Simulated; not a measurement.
# BaB2Rh2 (I4/mmm): charge-density difference against the sublattices in Python

Aim: a charge-density difference against the sublattices, for BaB2Rh2 (I4/mmm), run from a script.

Computed with an electronic-structure code, driven from Python. Level of theory: DFT LDA, plane waves, PAW.

**1. The system**

It takes space group I4/mmm (No. 139, tetragonal). Conventional cell: a = 3.915 Å, b = 3.915 Å, c = 11.250 Å, α = 90.00°, β = 90.00°, γ = 90.00°. Ba (site symmetry 4/mmm) is surrounded by 8 Rh at 3.43 Å and 10 B at 3.44 to 3.59 Å and 4 Ba at 3.92 Å. B (site symmetry 4mm) is surrounded by 4 Rh at 2.11 Å. Around Rh (site symmetry -4m2) lie 4 B at 2.11 Å.

No structure file is read: the coordinates are typed or built in the script.

**2. The script**

File bab2rh2_drho.py:

```python
'''Density of BaB2Rh2 less that of its sublattices.'''

import dft
import numpy as np

vectors0 = np.array([
    [-1.9575, 1.9575, 5.625],
    [1.9575, -1.9575, 5.625],
    [1.9575, 1.9575, -5.625],
])
sites = [
    ('Ba', (0.0, 0.0, 0.0)),
    ('B', (0.319, 0.319, 0.0)),
    ('B', (0.681, 0.681, 0.0)),
    ('Rh', (0.75, 0.25, 0.5)),
    ('Rh', (0.25, 0.75, 0.5)),
]


def crystal_on(cell):
    crystal = dft.Crystal(lattice=dft.Lattice.of(cell))
    for symbol, position in sites:
        crystal = crystal.atom(symbol, position)
    return crystal


def main() -> None:
    # one cutoff and one grid for all runs, so that the fields can be subtracted
    def solve(crystal):
        return (
            crystal.calculation()
            .functional('lda')
            .occupations('fermi_dirac', width=0.05)
            .basis(460, grid_basis='typed')  # a bare number is in eV
            .kpoints(8, 8, 8)  # sampling of the Brillouin zone
            .density()  # keep the density on its grid
            .run(threads=1)
        )


    whole = solve(crystal_on(vectors0))
    difference = whole.density().channels[0].density_e_per_ang3.copy()
    binding = whole.report['free_energy_ev']
    for element in ['Ba', 'B', 'Rh']:
        part = dft.Crystal(lattice=dft.Lattice.of(vectors0))
        for symbol, position in sites:
            if symbol == element:
                part = part.atom(symbol, position)
        alone = solve(part)
        difference -= alone.density().channels[0].density_e_per_ang3
        binding -= alone.report['free_energy_ev']
        print(f'{element} sublattice: {alone.report["n_electrons"]:g} electrons, {alone.report["n_iterations"]} iterations')

    voxel = abs(np.linalg.det(vectors0)) / difference.size
    print(f'energy of the crystal less its unpolarised sublattices: {binding / len(sites):.4f} eV/atom')
    print(f'net charge of the difference {difference.sum() * voxel:.5f} e, charge rearranged {0.5 * np.abs(difference).sum() * voxel:.3f} e')
    print(f'extremes {difference.min():.4f} and {difference.max():.4f} e/A^3')
    for (symbol, position) in sites:
        index = tuple(int(round(p * n)) % n for p, n in zip(position, difference.shape))
        print(f'  change of the pseudo-density at the grid point nearest {symbol}: {difference[index]:+.4f} e/A^3')
    profile = difference.mean(axis=(0, 1))
    print('planar mean along the third vector:', np.round(profile[:: max(len(profile) // 12, 1)], 4))


if __name__ == '__main__':
    main()
```

**3. The run**

Started as:

```bash
$ python bab2rh2_drho.py
```

Output:

```text
Ba sublattice: 10 electrons, 6 iterations
B sublattice: 6 electrons, 6 iterations
Rh sublattice: 34 electrons, 7 iterations
energy of the crystal less its unpolarised sublattices: -4.2499 eV/atom
net charge of the difference -0.00000 e, charge rearranged 0.979 e
extremes -0.4322 and 0.1447 e/A^3
  change of the pseudo-density at the grid point nearest Ba: -0.0082 e/A^3
  change of the pseudo-density at the grid point nearest B: -0.0941 e/A^3
  change of the pseudo-density at the grid point nearest B: -0.0941 e/A^3
  change of the pseudo-density at the grid point nearest Rh: -0.1247 e/A^3
  change of the pseudo-density at the grid point nearest Rh: -0.1247 e/A^3
planar mean along the third vector: [ 0.0027  0.0047  0.0076  0.0076  0.0043  0.0012 -0.0044 -0.0224 -0.0224
 -0.0044  0.0012  0.0043  0.0076  0.0076  0.0047]
```

It took 20 s on 1 thread of Arm Neoverse V1, shared host; peak memory 0.51 GiB.

**4. What the script built**

Run 4 starts from these 2 atoms:

```xyz
2
Lattice="-1.958 1.958 5.625 1.958 -1.958 5.625 1.958 1.958 -5.625" Properties=species:S:1:pos:R:3 pbc="T T T"
Rh    0.000    1.958    2.812
Rh    1.958    0.000    2.812
```

**5. The engine's runs**

From the records of these 4 runs:

```tsv
run	system	space group	energy (eV/atom)	volume (Å³/atom)	SCF cycles	CPU time (s)
1	BaB2Rh2 (5 atoms)	I4/mmm	-3727.7695	17.24	8	9.2
2	Ba (1 atom)	I4/mmm	-5778.8336	86.22	6	2.7
3	B (2 atoms)	I4/mmm	-144.0850	43.11	6	2.1
4	Rh (2 atoms)	P4/mmm	-6275.2970	43.11	7	4.6
```

Energies are free energies F = E - TS of the smeared occupations. Totals carry meaning only in balanced differences at one level of theory.

**6. Outcome**

| quantity | value |
| --- | --- |
| crystal less its sublattices | -4.2499 eV/atom |
| runs compared | 4 |

In words: All 4 runs converged (6 to 8 cycles). Notes:
- The mesh is modest for a metal, so energies can be off by several to tens of meV an atom and pressures by half a GPa or more; differences at equal mesh fare better.
- Grid values close to the nuclei reflect the PAW or pseudopotential construction, not the all-electron fields.
- Charge moved counts every rearrangement, bonding and polarisation too, and is no transfer between atoms; the bare sublattices are artificial references.
